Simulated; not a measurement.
# BN: Hf on a B site

What does Hf on a B site do to the electrons of BN? The defect is relaxed in a supercell and its densities are compared with the perfect crystal's.

Computed with an electronic-structure code (DFT PBE, scalar-relativistic, plane waves, PAW, unless a step's input says otherwise).

## Step 1: The structure to begin with

The structure is cubic, space group F-43m (No. 216). Conventional cell: a = 3.626 Å, b = 3.626 Å, c = 3.626 Å, α = 90.00°, β = 90.00°, γ = 90.00°. Around B (site symmetry -43m) lie 4 N at 1.57 Å. Around N (site symmetry -43m) lie 4 B at 1.57 Å.

Structure file:

```
CELL_PARAMETERS angstrom
0.00000 5.43900 5.43900
5.43900 0.00000 5.43900
5.43900 5.43900 0.00000
ATOMIC_POSITIONS crystal
B 0.00000 0.00000 0.00000
B 0.00000 0.00000 0.33333
B 0.00000 0.00000 0.66667
B 0.00000 0.33333 0.00000
B 0.00000 0.33333 0.33333
B 0.00000 0.33333 0.66667
B 0.00000 0.66667 0.00000
B 0.00000 0.66667 0.33333
B 0.00000 0.66667 0.66667
B 0.33333 0.00000 0.00000
B 0.33333 0.00000 0.33333
B 0.33333 0.00000 0.66667
B 0.33333 0.33333 0.00000
B 0.33333 0.33333 0.33333
B 0.33333 0.33333 0.66667
B 0.33333 0.66667 0.00000
B 0.33333 0.66667 0.33333
B 0.33333 0.66667 0.66667
B 0.66667 0.00000 0.00000
B 0.66667 0.00000 0.33333
B 0.66667 0.00000 0.66667
B 0.66667 0.33333 0.00000
B 0.66667 0.33333 0.33333
B 0.66667 0.33333 0.66667
B 0.66667 0.66667 0.00000
B 0.66667 0.66667 0.33333
B 0.66667 0.66667 0.66667
N 0.25000 0.25000 0.25000
N 0.25000 0.25000 0.58333
N 0.25000 0.25000 0.91667
N 0.25000 0.58333 0.25000
N 0.25000 0.58333 0.58333
N 0.25000 0.58333 0.91667
N 0.25000 0.91667 0.25000
N 0.25000 0.91667 0.58333
N 0.25000 0.91667 0.91667
N 0.58333 0.25000 0.25000
N 0.58333 0.25000 0.58333
N 0.58333 0.25000 0.91667
N 0.58333 0.58333 0.25000
N 0.58333 0.58333 0.58333
N 0.58333 0.58333 0.91667
N 0.58333 0.91667 0.25000
N 0.58333 0.91667 0.58333
N 0.58333 0.91667 0.91667
N 0.91667 0.25000 0.25000
N 0.91667 0.25000 0.58333
N 0.91667 0.25000 0.91667
N 0.91667 0.58333 0.25000
N 0.91667 0.58333 0.58333
N 0.91667 0.58333 0.91667
N 0.91667 0.91667 0.25000
N 0.91667 0.91667 0.58333
N 0.91667 0.91667 0.91667
```

The runs take a perfect supercell of 54 atoms; the defect goes to fractional position (0.000, 0.000, 0.000).

## Step 2: The perfect supercell

The input, input.yaml:

```yaml
crystal:
  lattice:
    - [0.0, 5.439003, 5.439003]
    - [5.439003, 0.0, 5.439003]
    - [5.439003, 5.439003, 0.0]
  atoms:
    - { symbol: B, position: [0.0, 0.0, 0.0] }
    - { symbol: B, position: [0.0, 0.0, 0.333333] }
    - { symbol: B, position: [0.0, 0.0, 0.666667] }
    - { symbol: B, position: [0.0, 0.333333, 0.0] }
    - { symbol: B, position: [0.0, 0.333333, 0.333333] }
    - { symbol: B, position: [0.0, 0.333333, 0.666667] }
    - { symbol: B, position: [0.0, 0.666667, 0.0] }
    - { symbol: B, position: [0.0, 0.666667, 0.333333] }
    - { symbol: B, position: [0.0, 0.666667, 0.666667] }
    - { symbol: B, position: [0.333333, 0.0, 0.0] }
    - { symbol: B, position: [0.333333, 0.0, 0.333333] }
    - { symbol: B, position: [0.333333, 0.0, 0.666667] }
    - { symbol: B, position: [0.333333, 0.333333, 0.0] }
    - { symbol: B, position: [0.333333, 0.333333, 0.333333] }
    - { symbol: B, position: [0.333333, 0.333333, 0.666667] }
    - { symbol: B, position: [0.333333, 0.666667, 0.0] }
    - { symbol: B, position: [0.333333, 0.666667, 0.333333] }
    - { symbol: B, position: [0.333333, 0.666667, 0.666667] }
    - { symbol: B, position: [0.666667, 0.0, 0.0] }
    - { symbol: B, position: [0.666667, 0.0, 0.333333] }
    - { symbol: B, position: [0.666667, 0.0, 0.666667] }
    - { symbol: B, position: [0.666667, 0.333333, 0.0] }
    - { symbol: B, position: [0.666667, 0.333333, 0.333333] }
    - { symbol: B, position: [0.666667, 0.333333, 0.666667] }
    - { symbol: B, position: [0.666667, 0.666667, 0.0] }
    - { symbol: B, position: [0.666667, 0.666667, 0.333333] }
    - { symbol: B, position: [0.666667, 0.666667, 0.666667] }
    - { symbol: "N", position: [0.25, 0.25, 0.25] }
    - { symbol: "N", position: [0.25, 0.25, 0.583333] }
    - { symbol: "N", position: [0.25, 0.25, 0.916667] }
    - { symbol: "N", position: [0.25, 0.583333, 0.25] }
    - { symbol: "N", position: [0.25, 0.583333, 0.583333] }
    - { symbol: "N", position: [0.25, 0.583333, 0.916667] }
    - { symbol: "N", position: [0.25, 0.916667, 0.25] }
    - { symbol: "N", position: [0.25, 0.916667, 0.583333] }
    - { symbol: "N", position: [0.25, 0.916667, 0.916667] }
    - { symbol: "N", position: [0.583333, 0.25, 0.25] }
    - { symbol: "N", position: [0.583333, 0.25, 0.583333] }
    - { symbol: "N", position: [0.583333, 0.25, 0.916667] }
    - { symbol: "N", position: [0.583333, 0.583333, 0.25] }
    - { symbol: "N", position: [0.583333, 0.583333, 0.583333] }
    - { symbol: "N", position: [0.583333, 0.583333, 0.916667] }
    - { symbol: "N", position: [0.583333, 0.916667, 0.25] }
    - { symbol: "N", position: [0.583333, 0.916667, 0.583333] }
    - { symbol: "N", position: [0.583333, 0.916667, 0.916667] }
    - { symbol: "N", position: [0.916667, 0.25, 0.25] }
    - { symbol: "N", position: [0.916667, 0.25, 0.583333] }
    - { symbol: "N", position: [0.916667, 0.25, 0.916667] }
    - { symbol: "N", position: [0.916667, 0.583333, 0.25] }
    - { symbol: "N", position: [0.916667, 0.583333, 0.583333] }
    - { symbol: "N", position: [0.916667, 0.583333, 0.916667] }
    - { symbol: "N", position: [0.916667, 0.916667, 0.25] }
    - { symbol: "N", position: [0.916667, 0.916667, 0.583333] }
    - { symbol: "N", position: [0.916667, 0.916667, 0.916667] }
basis:
  ecutwfc: 420
  fft_grid_basis: typed
kpoints:
  mp_grid: { grid: [2, 2, 2] }
hamiltonian:
  xc: pbe
  pseudopotentials: { kind: paw }
scf:
  occupations: { method: gaussian, width: 0.05 }
output:
  forces: true
  stress: false
  eigenvalues: true
  bader: false
  write_density: true
  volumetric_format: npy
```

Launch:

```
$ dft run input.yaml --threads 4 --pin off --max-ram 10240MiB --backend cpu --events-out ev --progress --plain --runs-dir out
```

Log (excerpt; [...] marks lines left out):

```text
Warning: the atoms were moved onto the symmetric positions of the space group found under crystal.symmetry.tolerance 1.0e-5 (fractional; no operation is sought that the atoms, as they stand in a round, miss by more than twice it, and no atom is moved by as much as it), and the run uses [...]
Warning: RAYON_NUM_THREADS=4 ignored (pool sized by the plan → 4); use --threads N
[...]
Pseudopotentials: kind: paw
Pseudopotential: B, paw, valence charge 3, recommended cutoff 420 eV (normal), B.paw
Pseudopotential: N, paw, valence charge 5, recommended cutoff 420 eV (normal), N.paw
Functional definition: PBE
[...]
Crystal: 54 atoms, lattice volume = 321.801 Å³
Basis set: ecut = 420 eV, 6231 PW (Γ), exchange–correlation on 108×108×108 points (8 copies of the dense FFT grid, shifted against one another)
[...]
k-points: 3 of 8
[...]
SCF iter   1: F=—  HF=-14641.335660 eV  |F-HF|=—  |Δ(HF+E_count)|=         —  Δρ=1.77e-3  dr2=6.35e-3  ethr=1.77e-3  ⟨swp⟩=5.0  Hψ=1925  notcnv=0  defer=96
[...]
SCF iter   6: F=-14641.340486 eV  HF=-14641.340486 eV  |F-HF|=5.64e-10  |Δ(HF+E_count)|=   2.95e-8  Δρ=4.10e-7  dr2=2.28e-10  ethr=1.08e-11  ⟨swp⟩=7.7  Hψ=1439  notcnv=0
[...]
SCF converged after 6 iterations
Free energy (F): -14641.340486 eV
[...]
E sigma→0 (E₀):  -14641.340486 eV
Fermi energy:    13.266240 eV
[...]
--- Forces (eV/Å), atoms counted from 1 ---
  atom   1  B     -0.00000000     0.00000000     0.00000000
  atom   2  B     -0.00000000     0.00000000     0.00000000
  atom   3  B     -0.00000000     0.00000000    -0.00000000
  atom   4  B     -0.00000000     0.00000000    -0.00000000
  atom   5  B     -0.00000000     0.00000000    -0.00000000
  atom   6  B     -0.00000000     0.00000000    -0.00000000
  atom   7  B     -0.00000000     0.00000000     0.00000000
  atom   8  B     -0.00000000     0.00000000     0.00000000
[...]
--- Band table (eV) ---
[...]
```

It took 3.6 s on 4 threads of Arm Neoverse N1, shared host; peak memory 1 GiB.

## Step 3: Relaxing the defect cell


The input, input.yaml:

```yaml
crystal:
  lattice:
    - [0.0, 5.439003, 5.439003]
    - [5.439003, 0.0, 5.439003]
    - [5.439003, 5.439003, 0.0]
  atoms:
    - { symbol: Hf, position: [0.002961219, 0.0086901086, -0.0038092673], spin: 0.5 }
    - { symbol: B, position: [-0.0016383256, 0.0011732992, 0.3313898646] }
    - { symbol: B, position: [0.0053897202, 0.0033246157, 0.6601795048] }
    - { symbol: B, position: [-0.0002254734, 0.3361973949, 0.0042480421] }
    - { symbol: B, position: [0.0, 0.333333, 0.333333] }
    - { symbol: B, position: [-0.0004798836, 0.3304304736, 0.6662453374] }
    - { symbol: B, position: [0.0108148504, 0.6641345885, -0.0063213056] }
    - { symbol: B, position: [-0.0046404812, 0.6710582493, 0.331888092] }
    - { symbol: B, position: [0.0, 0.666667, 0.666667] }
    - { symbol: B, position: [0.3388764413, -0.0077741627, -0.0009361725] }
    - { symbol: B, position: [0.333333, 0.0, 0.333333] }
    - { symbol: B, position: [0.3401519478, -0.0038421064, 0.6667586781] }
    - { symbol: B, position: [0.333333, 0.333333, 0.0] }
    - { symbol: B, position: [0.333333, 0.333333, 0.333333] }
    - { symbol: B, position: [0.333333, 0.333333, 0.666667] }
    - { symbol: B, position: [0.3335482058, 0.6615952637, 0.0052523455] }
    - { symbol: B, position: [0.333333, 0.666667, 0.333333] }
    - { symbol: B, position: [0.333333, 0.666667, 0.666667] }
    - { symbol: B, position: [0.6707539246, -0.0010021145, -0.0039688672] }
    - { symbol: B, position: [0.6696372928, 0.0037694025, 0.336863424] }
    - { symbol: B, position: [0.666667, 0.0, 0.666667] }
    - { symbol: B, position: [0.6750870046, 0.3356317392, -0.0058912142] }
    - { symbol: B, position: [0.666667, 0.333333, 0.333333] }
    - { symbol: B, position: [0.666667, 0.333333, 0.666667] }
    - { symbol: B, position: [0.666667, 0.666667, 0.0] }
    - { symbol: B, position: [0.666667, 0.666667, 0.333333] }
    - { symbol: B, position: [0.666667, 0.666667, 0.666667] }
    - { symbol: "N", position: [0.25, 0.25, 0.25] }
    - { symbol: "N", position: [0.2516780556, 0.24615481, 0.5893821689] }
    - { symbol: "N", position: [0.2509980596, 0.2487720361, 0.9149906228] }
    - { symbol: "N", position: [0.2532806469, 0.5843177286, 0.2496618668] }
    - { symbol: "N", position: [0.25, 0.583333, 0.583333] }
    - { symbol: "N", position: [0.254355664, 0.5782983732, 0.9129036669] }
    - { symbol: "N", position: [0.2457522143, 0.9264110952, 0.246698924] }
    - { symbol: "N", position: [0.2529234518, 0.9209272551, 0.5751717507] }
    - { symbol: "N", position: [0.250600889, 0.913640889, 0.9211672822], spin: 0.5 }
    - { symbol: "N", position: [0.588754447, 0.247642223, 0.2416097173] }
    - { symbol: "N", position: [0.583333, 0.25, 0.583333] }
    - { symbol: "N", position: [0.575757717, 0.2605097032, 0.9213230351] }
    - { symbol: "N", position: [0.583333, 0.583333, 0.25] }
    - { symbol: "N", position: [0.583333, 0.583333, 0.583333] }
    - { symbol: "N", position: [0.583333, 0.583333, 0.916667] }
    - { symbol: "N", position: [0.5771238907, 0.9199722366, 0.2494122577] }
    - { symbol: "N", position: [0.583333, 0.916667, 0.583333] }
    - { symbol: "N", position: [0.583333, 0.916667, 0.916667] }
    - { symbol: "N", position: [0.9181281039, 0.2532247041, 0.2522140539] }
    - { symbol: "N", position: [0.91459689, 0.2549225251, 0.5809946204] }
    - { symbol: "N", position: [0.9193177299, 0.2549569491, 0.9149252282], spin: 0.5 }
    - { symbol: "N", position: [0.9135073701, 0.5800295905, 0.2544630393] }
    - { symbol: "N", position: [0.916667, 0.583333, 0.583333] }
    - { symbol: "N", position: [0.916667, 0.583333, 0.916667] }
    - { symbol: "N", position: [0.9070424183, 0.9211177786, 0.2522626815], spin: 0.5 }
    - { symbol: "N", position: [0.916667, 0.916667, 0.583333] }
    - { symbol: "N", position: [0.9244179107, 0.9184120736, 0.9084111724], spin: 0.5 }
magnetization:
  spin_polarized: true
basis:
  ecutwfc: 420
  fft_grid_basis: typed
kpoints:
  mp_grid: { grid: [2, 2, 2] }
hamiltonian:
  xc: pbe
  pseudopotentials: { kind: paw }
scf:
  occupations: { method: gaussian, width: 0.05 }
output:
  forces: true
  stress: false
  eigenvalues: false
  bader: false
  write_density: false
  volumetric_format: npy
  populations: true
relax:
  adjacent_minimum: "off"
  max_steps: 25
  f_tol: 0.05
```

Launch:

```
$ dft run input.yaml --threads 4 --pin off --max-ram 10240MiB --backend cpu --events-out ev --progress --plain --runs-dir out
```

Log:

```text
settings of this run that can trade accuracy for cost: output.eigenvalues: false. Do not mix this run's numbers with those of runs without the same settings; the input reference describes each key
Warning: RAYON_NUM_THREADS=4 ignored (pool sized by the plan → 4); use --threads N
Engine: dft, aarch64-unknown-linux-gnu
[... 1 set-up line as earlier in the session ...]
Pseudopotential: Hf, paw, valence charge 26, recommended cutoff 420 eV (normal), Hf.paw
[... 3 set-up lines as earlier in the session ...]
  parameter kappa = 0.804
  parameter beta = 0.06672455060314922
  exchange = pbe_x(kappa = kappa, mu = beta*pi^2/3)
  correlation = pbe_c(beta = beta)
Crystal: 54 atoms, lattice volume = 321.801 Å³
Basis set: ecut = 420 eV, 6231 PW (Γ), exchange–correlation on 108×108×108 points (8 copies of the dense FFT grid, shifted against one another)
Bands: 175, of which v1, the nominal top of the filled ones, is band 120 counted from 1 (119 counted from 0)
Symmetry: 1 space group operations
Space group: P1 (ITA 1), of the structure as read, at distance tolerance 6.9e-5 Å
Magnetic group: BNS 1.1 (UNI 1), of the structure as read, at distance tolerance 6.9e-5 Å
k-points: 8
Non-local potential: Hf, projectors of the file, l = 0: 3, l = 1: 2, l = 2: 2, l = 3: 3
Non-local potential: B, projectors of the file, l = 0: 2, l = 1: 2, l = 2: 1
Non-local potential: N, projectors of the file, l = 0: 2, l = 1: 2, l = 2: 1
PAW form: soft (Blöchl's): semilocal exchange-correlation on the pseudo side does not see the compensation charge
PAW one-centre angular grid: Hf, 590 points (default); XC on 64 Gauss nodes
PAW one-centre angular grid: B, 110 points (default); XC on 64 Gauss nodes
PAW one-centre angular grid: N, 110 points (default); XC on 64 Gauss nodes
Initial density: superposition of atomic densities (chi_scale 0.1, normalization cell, long waves kept (reshape's long-wave potential 0.29 eV rms))
Starting moments: Σ|m| = 2.5 μB on 5 of 54 sites
Initial wavefunctions: pseudopotential atomic-orbital guess
Functional: x = pbe(κ = 0.804, μ = 0.2195149727645171), c = pbe(β = 0.06672455060314922)
SCF iter   1: F=—  HF=-30147.794547 eV  |F-HF|=—  |Δ(HF+E_count)|=         —  Δρ=8.28e-2 (↑7.63e-2 ↓8.28e-2)  dr2=1.04e2  dr2_m=4.35e-1  M=0.537 μB ∫|m|=0.647 μB  β_m=0.30  ethr=3.10e-3  ⟨swp⟩=6.0  Hψ=11352  notcnv=0  defer=657
Mixer restart at iter 1: flushing history
preconditioner: auto → Resta (q_TF=auto, 2.596 Å⁻¹)  ε∞=3.9  [insulator: Δε(μ)=0.092 eV  Ē_g=18.517 eV  σ=0.050 eV  W_gap=0.71  n_scr=112 (ndim 8)  ℏωp=31.5 eV  f_vac=0.000  D(μ)=5.24/eV (n_scr^D=26)  ε∞_Penn≈3.9]
spin=Collinear: Resta preconditioning applied to the charge; magnetization (m = ρ↑ − ρ↓) channel mixes plain (no charge-response kernel on spin).
SCF iter   2: F=—  HF=-30159.954856 eV  |F-HF|=—  |Δ(HF+E_count)|=    1.22e1  Δρ=5.52e-2 (↑4.86e-2 ↓5.52e-2)  dr2=4.41e1  dr2_m=2.45e-1  M=0.574 μB ∫|m|=0.616 μB  β_m=0.54  ethr=3.10e-3  ⟨swp⟩=3.3  Hψ=5357  notcnv=0  defer=787
preconditioner: auto → Kerker (q_TF=auto, 2.596 Å⁻¹)  [metal: Δε(μ)=0.007 eV  Ē_g=17.964 eV  σ=0.050 eV  W_gap=0.07  n_scr=112 (ndim 8)  ℏωp=31.5 eV  f_vac=0.000  D(μ)=9.48/eV (n_scr^D=58)]
spin=Collinear: Kerker preconditioning applied to the charge; magnetization (m = ρ↑ − ρ↓) channel mixes plain (no charge-response kernel on spin).
SCF iter   3: F=—  HF=-30180.669754 eV  |F-HF|=—  |Δ(HF+E_count)|=    2.07e1  Δρ=1.67e-2 (↑1.49e-2 ↓1.67e-2)  dr2=5.03e0  dr2_m=2.46e-2  M=0.248 μB ∫|m|=0.314 μB  β_m=0.52  ethr=3.10e-3  ⟨swp⟩=3.7  Hψ=5153  notcnv=0  defer=785
SCF iter   4: F=—  HF=-30180.325884 eV  |F-HF|=—  |Δ(HF+E_count)|=   3.44e-1  Δρ=8.16e-3 (↑7.98e-3 ↓8.16e-3)  dr2=8.99e-1  dr2_m=4.70e-3  M=0.214 μB ∫|m|=0.246 μB  β_m=0.64  ethr=2.11e-3  ⟨swp⟩=3.3  Hψ=5356  notcnv=0  defer=772
[... 128 lines left out ...]
    - { symbol: B, position: [0.6671317673862761, 0.6670275234648423, 0.665818887285244] }
    - { symbol: N, position: [0.2507156079467438, 0.25058540889946185, 0.24939205353577626] }
    - { symbol: N, position: [0.25088576780267446, 0.2507673543262482, 0.5831693413679571] }
    - { symbol: N, position: [0.2508742471869202, 0.2507797351093094, 0.915274122534618] }
    - { symbol: N, position: [0.25088032088129886, 0.5843647974564907, 0.24956963255137754] }
    - { symbol: N, position: [0.250686176156835, 0.5839428356455945, 0.5827398788600606] }
    - { symbol: N, position: [0.2508834548851838, 0.5843605603624505, 0.9152863193206079] }
    - { symbol: N, position: [0.25087520201673896, 0.9164958366931847, 0.2495709129694389] }
    - { symbol: N, position: [0.25088596798144525, 0.9164902366633476, 0.5831688394727167] }
    - { symbol: N, position: [0.30212341648605723, 0.9001284107055546, 0.8989260626732564] }
    - { symbol: N, position: [0.5844931784202683, 0.2507671820974261, 0.24956869597261128] }
    - { symbol: N, position: [0.584056367402761, 0.25059200371705237, 0.5827358976125186] }
    - { symbol: N, position: [0.5844689719886559, 0.2507825003096512, 0.9152903827735301] }
    - { symbol: N, position: [0.5840565335666368, 0.5839552124822249, 0.2493677710906168] }
    - { symbol: N, position: [0.5840675749992523, 0.5839500302688221, 0.5827442206631949] }
    - { symbol: N, position: [0.5835378931370429, 0.5834284322807292, 0.9165805622210507] }
    - { symbol: N, position: [0.5844799858395315, 0.9164839046003328, 0.2495853364695012] }
    - { symbol: N, position: [0.5835521655342392, 0.9177784291771788, 0.5822248846583146] }
    - { symbol: N, position: [0.58354792051546, 0.9177726690259181, 0.9165600248972763] }
    - { symbol: N, position: [0.9165987227090252, 0.2507778852795607, 0.24955852813673374] }
    - { symbol: N, position: [0.9166095437857603, 0.25077985725042085, 0.5831601909405038] }
    - { symbol: N, position: [0.9002217155780141, 0.30203398602264264, 0.898909252912977] }
    - { symbol: N, position: [0.9166082623531645, 0.5843565518487627, 0.24956912465158887] }
    - { symbol: N, position: [0.9178895961680542, 0.5834374922442165, 0.5822271640546746] }
    - { symbol: N, position: [0.9178797324645981, 0.5834486133222442, 0.9165599942507197] }
    - { symbol: N, position: [0.9002470222285716, 0.9001148564881375, 0.3008169089104381] }
    - { symbol: N, position: [0.9178801631559514, 0.9177752972965736, 0.5822387107427918] }
    - { symbol: N, position: [0.9002405647022002, 0.9001519910040118, 0.8989493535062184] }
--- Löwdin populations: 54 sites ---
  site symbol       q [e]    m [muB]
     0     Hf     24.9650    -0.2075
     1      B      2.7254    -0.0027
     2      B      2.7254    -0.0027
     3      B      2.7254    -0.0027
     4      B      2.6924    -0.0005
     5      B      2.7254    -0.0027
     6      B      2.7254    -0.0027
     7      B      2.7254    -0.0027
     8      B      2.6833    -0.0009
     9      B      2.7254    -0.0027
    10      B      2.6924    -0.0005
    11      B      2.7254    -0.0027
    12      B      2.6924    -0.0005
    13      B      2.6924    -0.0005
    14      B      2.6963    -0.0001
    15      B      2.7254    -0.0027
    16      B      2.6962    -0.0001
    17      B      2.6962    -0.0001
    18      B      2.7253    -0.0027
    19      B      2.7254    -0.0027
    20      B      2.6833    -0.0009
    21      B      2.7254    -0.0027
    22      B      2.6963    -0.0001
    23      B      2.6962    -0.0001
    24      B      2.6832    -0.0009
    25      B      2.6962    -0.0001
    26      B      2.6832    -0.0009
    27      N      5.2876     0.0001
    28      N      5.2893    -0.0002
    29      N      5.2893    -0.0002
    30      N      5.2893    -0.0002
    31      N      5.2817     0.0001
    32      N      5.2892    -0.0002
    33      N      5.2893    -0.0002
    34      N      5.2892    -0.0002
    35      N      5.3302     0.0027
    36      N      5.2893    -0.0002
    37      N      5.2817     0.0001
    38      N      5.2893    -0.0002
    39      N      5.2817     0.0001
    40      N      5.2816     0.0001
    41      N      5.2661    -0.0008
    42      N      5.2893    -0.0002
    43      N      5.2661    -0.0008
    44      N      5.2661    -0.0008
    45      N      5.2893    -0.0002
    46      N      5.2893    -0.0002
    47      N      5.3302     0.0027
    48      N      5.2893    -0.0002
    49      N      5.2661    -0.0008
    50      N      5.2661    -0.0008
    51      N      5.3302     0.0027
    52      N      5.2661    -0.0008
    53      N      5.3302     0.0027
  spilling = 0.003546 (of n_electrons = 239.000000)
settings of this run that can trade accuracy for cost: output.eigenvalues: false. Do not mix this run's numbers with those of runs without the same settings; the input reference describes each key
```

It took 3.8 min on 4 threads of Arm Neoverse N1, shared host; peak memory 2 GiB.

```
step  energy from step 1 (eV)  largest force component (eV/Å)
   1                    0.000                          18.008
   2                  -13.177                           5.788
   3                  -15.591                           0.447
   4                  -15.600                           0.400
   5                  -15.623                           0.007
   6                  -15.623                           0.007
```

(Continued in part 2 of 4.)
